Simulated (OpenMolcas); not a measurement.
# Rh⁴⁺ among point charges: CASSCF and CASPT2 levels and susceptibility, part 2 of 2

Aim: the splitting of the states of Rh⁴⁺ in the field of 6 point charges, its lowest levels with spin-orbit coupling and its magnetic susceptibility.

OpenMolcas 26.06; ANO-RCC-VDZP, DKH2, active space 5 electrons in 5 orbitals (4d), orbitals: per spin and parity. Surroundings: 6 point charges of -1 e arranged as an octahedron (Oh), 2.23 Å from the ion.

### Step 7. CASPT2: IPEA 0.25, imaginary shift 0.1 (closed shells correlated: 4s 4p)

Input file a.inp:

```
>>> COPY JOB001 $Project.JobIph
&CASPT2
Multistate=1 1
Frozen=8 6
IPEA=0.25
Imaginary=0.1
MaxIter=60
WThr=0.0 0.3 0.05
PrWF=0.5
NoMix
>>> COPY JOB002 $Project.JobIph
&CASPT2
Multistate=24 1 2 3 4 5 6 7 8 9 10 11 12 13 14 15 16 17 18 19 20 21 22
23 24
NoMult
Frozen=8 6
IPEA=0.25
Imaginary=0.1
MaxIter=60
WThr=0.0 0.3 0.05
PrWF=0.5
NoMix
>>> COPY JOB003 $Project.JobIph
&CASPT2
Multistate=75 1 2 3 4 5 6 7 8 9 10 11 12 13 14 15 16 17 18 19 20 21 22
23 24 25 26 27 28 29 30 31 32 33 34 35 36 37 38 39 40 41 42 43 44 45 46
47 48 49 50 51 52 53 54 55 56 57 58 59 60 61 62 63 64 65 66 67 68 69 70
71 72 73 74 75
NoMult
Frozen=8 6
IPEA=0.25
Imaginary=0.1
MaxIter=60
WThr=0.0 0.3 0.05
PrWF=0.5
NoMix
```

Output:

```text
Orbital specifications:
      -----------------------

      Symmetry species                           1   2
                                                ag  au
      Frozen orbitals                            8   6
      Inactive orbitals                          1   3
      Active orbitals                            5   0
      Secondary orbitals                         7  13
      Deleted orbitals                           0   0
      Number of basis functions                 21  22
Type of calculation                        SS-CASPT2
      Fock operator                              state-specific
      IPEA shift                                 0.25
      Real shift                                 0.00
      Imaginary shift                            0.10
      The input orbitals will be transformed to quasi-canonical
Reference energy:       -4782.6574349039
      E2 (Non-variational):      -0.2338442769
      Shift correction:          -0.0000961363
      E2 (Variational):          -0.2339404132
      Total energy:           -4782.8913753171
      Residual norm:              0.0000000872
      Reference weight:           0.95596
      Contributions to the CASPT2 correlation energy
      Active & Virtual Only:         -0.0506497626
      One Inactive Excited:          -0.1193409327
      Two Inactive Excited:          -0.0638535817
::    CASPT2 Root  1     Total energy:  -4782.89137532
Orbital specifications:
      -----------------------

      Symmetry species                           1   2
                                                ag  au
      Frozen orbitals                            8   6
      Inactive orbitals                          1   3
      Active orbitals                            5   0
      Secondary orbitals                         7  13
      Deleted orbitals                           0   0
      Number of basis functions                 21  22
Type of calculation                        SS-CASPT2
      Fock operator                              state-specific
      IPEA shift                                 0.25
      Real shift                                 0.00
      Imaginary shift                            0.10
      The input orbitals will be transformed to quasi-canonical
Reference energy:       -4782.5219319042
      E2 (Non-variational):      -0.2428998037
      Shift correction:          -0.0001046753
      E2 (Variational):          -0.2430044790
      Total energy:           -4782.7649363833
      Residual norm:              0.0000000401
      Reference weight:           0.95387
      Contributions to the CASPT2 correlation energy
      Active & Virtual Only:         -0.0523560281
      One Inactive Excited:          -0.1260889097
      Two Inactive Excited:          -0.0644548659
Reference energy:       -4782.5219319042
      E2 (Non-variational):      -0.2429766194
      Shift correction:          -0.0001046546
      E2 (Variational):          -0.2430812741
      Total energy:           -4782.7650131783
      Residual norm:              0.0000000393
      Reference weight:           0.95384
      Contributions to the CASPT2 correlation energy
      Active & Virtual Only:         -0.0523649454
      One Inactive Excited:          -0.1261479157
      Two Inactive Excited:          -0.0644637583
::    CASPT2 Root  1     Total energy:  -4782.76493638
::    CASPT2 Root  2     Total energy:  -4782.76501318
::    CASPT2 Root  3     Total energy:  -4782.76483501
::    CASPT2 Root  4     Total energy:  -4782.76300823
::    CASPT2 Root  5     Total energy:  -4782.76292589
::    CASPT2 Root  6     Total energy:  -4782.76304928
::    CASPT2 Root  7     Total energy:  -4782.76236884
::    CASPT2 Root  8     Total energy:  -4782.76229746
::    CASPT2 Root  9     Total energy:  -4782.76169981
::    CASPT2 Root 10     Total energy:  -4782.74164981
::    CASPT2 Root 11     Total energy:  -4782.74146712
::    CASPT2 Root 12     Total energy:  -4782.74154044
::    CASPT2 Root 13     Total energy:  -4782.73901305
::    CASPT2 Root 14     Total energy:  -4782.73902094
::    CASPT2 Root 15     Total energy:  -4782.73901541
::    CASPT2 Root 16     Total energy:  -4782.73790810
::    CASPT2 Root 17     Total energy:  -4782.73785179
::    CASPT2 Root 18     Total energy:  -4782.68293393
::    CASPT2 Root 19     Total energy:  -4782.68235516
::    CASPT2 Root 20     Total energy:  -4782.68290830
::    CASPT2 Root 21     Total energy:  -4782.68124099
::    CASPT2 Root 22     Total energy:  -4782.67968513
::    CASPT2 Root 23     Total energy:  -4782.67965369
::    CASPT2 Root 24     Total energy:  -4782.67980206
Orbital specifications:
      -----------------------

      Symmetry species                           1   2
                                                ag  au
      Frozen orbitals                            8   6
      Inactive orbitals                          1   3
      Active orbitals                            5   0
      Secondary orbitals                         7  13
      Deleted orbitals                           0   0
      Number of basis functions                 21  22
Type of calculation                        SS-CASPT2
      Fock operator                              state-specific
      IPEA shift                                 0.25
      Real shift                                 0.00
      Imaginary shift                            0.10
      The input orbitals will be transformed to quasi-canonical
Reference energy:       -4782.4626657231
      E2 (Non-variational):      -0.2423341069
      Shift correction:          -0.0001023701
      E2 (Variational):          -0.2424364770
      Total energy:           -4782.7051022001
      Residual norm:              0.0000009119
      Reference weight:           0.95414
      Contributions to the CASPT2 correlation energy
      Active & Virtual Only:         -0.0476649688
      One Inactive Excited:          -0.1356462116
      Two Inactive Excited:          -0.0590229265
Reference energy:       -4782.4626657231
      E2 (Non-variational):      -0.2424426698
      Shift correction:          -0.0001024971
      E2 (Variational):          -0.2425451669
      Total energy:           -4782.7052108901
      Residual norm:              0.0000009107
      Reference weight:           0.95411
      Contributions to the CASPT2 correlation energy
      Active & Virtual Only:         -0.0476841418
      One Inactive Excited:          -0.1357321576
      Two Inactive Excited:          -0.0590263704
::    CASPT2 Root  1     Total energy:  -4782.70510220
::    CASPT2 Root  2     Total energy:  -4782.70521089
::    CASPT2 Root  3     Total energy:  -4782.70522413
::    CASPT2 Root  4     Total energy:  -4782.70420222
::    CASPT2 Root  5     Total energy:  -4782.70392017
::    CASPT2 Root  6     Total energy:  -4782.70391121
::    CASPT2 Root  7     Total energy:  -4782.70369171
::    CASPT2 Root  8     Total energy:  -4782.70361353
::    CASPT2 Root  9     Total energy:  -4782.70321972
::    CASPT2 Root 10     Total energy:  -4782.70325298
::    CASPT2 Root 11     Total energy:  -4782.70249052
::    CASPT2 Root 12     Total energy:  -4782.70238804
::    CASPT2 Root 13     Total energy:  -4782.70155881
::    CASPT2 Root 14     Total energy:  -4782.69204978
::    CASPT2 Root 15     Total energy:  -4782.69195389
::    CASPT2 Root 16     Total energy:  -4782.69212462
::    CASPT2 Root 17     Total energy:  -4782.68871205
::    CASPT2 Root 18     Total energy:  -4782.68870515
::    CASPT2 Root 19     Total energy:  -4782.68253911
::    CASPT2 Root 20     Total energy:  -4782.68246575
::    CASPT2 Root 21     Total energy:  -4782.68237322
::    CASPT2 Root 22     Total energy:  -4782.67871706
::    CASPT2 Root 23     Total energy:  -4782.67709742
::    CASPT2 Root 24     Total energy:  -4782.67747880
::    CASPT2 Root 25     Total energy:  -4782.67741016
::    CASPT2 Root 26     Total energy:  -4782.66504724
::    CASPT2 Root 27     Total energy:  -4782.66510541
::    CASPT2 Root 28     Total energy:  -4782.66504909
::    CASPT2 Root 29     Total energy:  -4782.66432263
::    CASPT2 Root 30     Total energy:  -4782.66449695
```

This run took 5.4 s in all on 1 thread of Arm Neoverse V2, shared host.

SS-CASPT2: lowest energy less the reference's lowest, -0.2339 hartree; reference weights 0.946 to 0.956.

Spin-free states, with their symmetry labels:

| state | degeneracy | E (cm-1) | free-ion L (%) |
| --- | --- | --- | --- |
| 6A1 | 1 | 0 | S (100) |
| 4T1 | 3 | 27752 | G (90) |
| 4T2 | 3 | 28176 | G (100) |
| 4E | 2 | 28321 | G (100) |
| 4A1 | 1 | 28460 | G (100) |
| 4T1 | 3 | 32882 | P (90) |
| 4T2 | 3 | 33439 | D (99) |
| 4E | 2 | 33688 | D (100) |
| 2T2 | 3 | 40865 | I (91) |
| 2A2 | 1 | 41080 | I (94) |
| 2T1 | 3 | 41159 | I (96) |
| 2T2 | 3 | 41264 | I (97) |
| 2E | 2 | 41467 | I (99) |
| 2A1 | 1 | 41660 | I (100) |
| 2T2 | 3 | 43748 | D (64) |
| 2E | 2 | 44480 | D (92) |
| 4T1 | 3 | 45792 | F (100) |
| 2T1 | 3 | 45852 | F (91) |
| 4A2 | 1 | 46119 | F (100) |
| 4T2 | 3 | 46454 | F (98) |
| 2A2 | 1 | 46673 | F (94) |
| 2T2 | 3 | 46978 | F (54) |
| 2T1 | 3 | 49669 | H (85) |
| 2E | 2 | 49813 | H (60) |

With spin-orbit coupling:

```json
{"E (cm-1)": "0", "Degeneracy": "2", "Label": "Γ7", "2S+1": "6", "g": "3.33 3.33 3.33"}
{"E (cm-1)": "0", "Degeneracy": "4", "Label": "Γ8", "2S+1": "6", "g": ""}
{"E (cm-1)": "27100", "Degeneracy": "2", "Label": "Γ7", "2S+1": "4", "g": "2.05 2.05 2.05"}
{"E (cm-1)": "27490", "Degeneracy": "4", "Label": "Γ8", "2S+1": "4", "g": ""}
{"E (cm-1)": "27610", "Degeneracy": "4", "Label": "Γ8", "2S+1": "4", "g": ""}
{"E (cm-1)": "27780", "Degeneracy": "2", "Label": "Γ7", "2S+1": "4", "g": "2.09 2.09 2.09"}
{"E (cm-1)": "27890", "Degeneracy": "2", "Label": "Γ6", "2S+1": "4", "g": "1.36 1.36 1.36"}
{"E (cm-1)": "28050", "Degeneracy": "4", "Label": "Γ8", "2S+1": "4", "g": ""}
{"E (cm-1)": "28270", "Degeneracy": "2", "Label": "Γ6", "2S+1": "4", "g": "4.49 4.49 4.49"}
{"E (cm-1)": "28280", "Degeneracy": "2", "Label": "Γ7", "2S+1": "4", "g": "2.75 2.75 2.75"}
{"E (cm-1)": "28280", "Degeneracy": "4", "Label": "Γ8", "2S+1": "4", "g": ""}
{"E (cm-1)": "28320", "Degeneracy": "4", "Label": "Γ8", "2S+1": "4", "g": ""}
{"E (cm-1)": "28420", "Degeneracy": "2", "Label": "Γ6", "2S+1": "4", "g": "0.42 0.42 0.42"}
{"E (cm-1)": "28530", "Degeneracy": "4", "Label": "Γ8", "2S+1": "4", "g": ""}
{"E (cm-1)": "30610", "Degeneracy": "4", "Label": "Γ8", "2S+1": "4", "g": ""}
{"E (cm-1)": "30920", "Degeneracy": "2", "Label": "Γ7", "2S+1": "4", "g": "2.43 2.43 2.43"}
{"E (cm-1)": "31290", "Degeneracy": "4", "Label": "Γ8", "2S+1": "4", "g": ""}
{"E (cm-1)": "32260", "Degeneracy": "2", "Label": "Γ6", "2S+1": "4", "g": "1.78 1.78 1.78"}
{"E (cm-1)": "33170", "Degeneracy": "2", "Label": "Γ6", "2S+1": "4", "g": "3.13 3.13 3.13"}
{"E (cm-1)": "33390", "Degeneracy": "4", "Label": "Γ8", "2S+1": "4", "g": ""}
{"E (cm-1)": "33720", "Degeneracy": "2", "Label": "Γ7", "2S+1": "4", "g": "4.13 4.13 4.13"}
{"E (cm-1)": "34800", "Degeneracy": "2", "Label": "Γ6", "2S+1": "4", "g": "0.74 0.74 0.74"}
{"E (cm-1)": "35200", "Degeneracy": "4", "Label": "Γ8", "2S+1": "4", "g": ""}
{"E (cm-1)": "35470", "Degeneracy": "2", "Label": "Γ7", "2S+1": "4", "g": "2.29 2.29 2.29"}
```

Powder χT (cm³ K/mol): 4.36 at 2 K, 4.36 at 5 K, 4.36 at 10 K, 4.36 at 20 K, 4.36 at 50 K, 4.36 at 100 K, 4.36 at 150 K, 4.36 at 200 K, 4.36 at 250 K, 4.36 at 300 K.

A ligand-field fit to the states below 45000 cm-1 gives 10Dq = 1892 cm-1, B = 748 cm-1 and C = 3953 cm-1 (C/B = 5.28), with a deviation of 778 cm-1.

### Step 8. The methods side by side

A. CASSCF
B. SS-CASPT2, IPEA 0.25, imaginary shift 0.1 (closed shells correlated: 4s 4p)

| method | ground state | first gap with spin-orbit (cm-1) | χT at 300 K |
| --- | --- | --- | --- |
| A | 6A1 | 0.1 | 4.37 |
| B | 6A1 | 0.1 | 4.36 |

### Step 9. Results

What follows sums up all 2 parts.

| quantity | value |
| --- | --- |
| method | SS-CASPT2, IPEA 0.25, imaginary shift 0.1 (closed shells correlated: 4s 4p) |
| spin-free ground state | 6A1, 1-fold in its orbital part |
| lowest level | 2-fold Γ7, g = 3.33, 3.33, 3.33 |
| next level | 0.1 cm⁻¹ |
| χT at 300 K | 4.36 cm³ K/mol |
| effective moment at 300 K | 5.91 μB |

Cost by method:

```
                                              method  time of its own steps  time with the reference
                                           A. CASSCF                   22 s                     22 s
B. SS-CASPT2, IPEA 0.25, imaginary shift 0.1, +4s 4p                  5.4 s                     27 s
```

Times are of one thread on a shared host.

**Reading.** The spin-free ground state (6A1) comes to 100 % from free-ion S terms and keeps the highest spin of the shell. χT at 300 K is 4.36, against 4.39 cm³ K/mol for the spin alone, as a half-filled shell (L = 0) has no orbital moment. An active space of the d shell alone favours high spin; real ions in strong fields can be low spin. A ligand-field fit to the states below 45000 cm-1 gives 10Dq = 1892 cm-1, B = 748 cm-1 and C = 3953 cm-1 (C/B = 5.28), with a deviation of 778 cm-1. CASPT2 does not keep the components of a term degenerate, and the means are used. The field of point charges can differ much from that of real complexes. With metal d orbitals alone active, the gaps between spin states are rough; where two lie within a few thousand cm-1, their order is open. Point charges carry no covalency, so the field is a model and not that of real ligands.
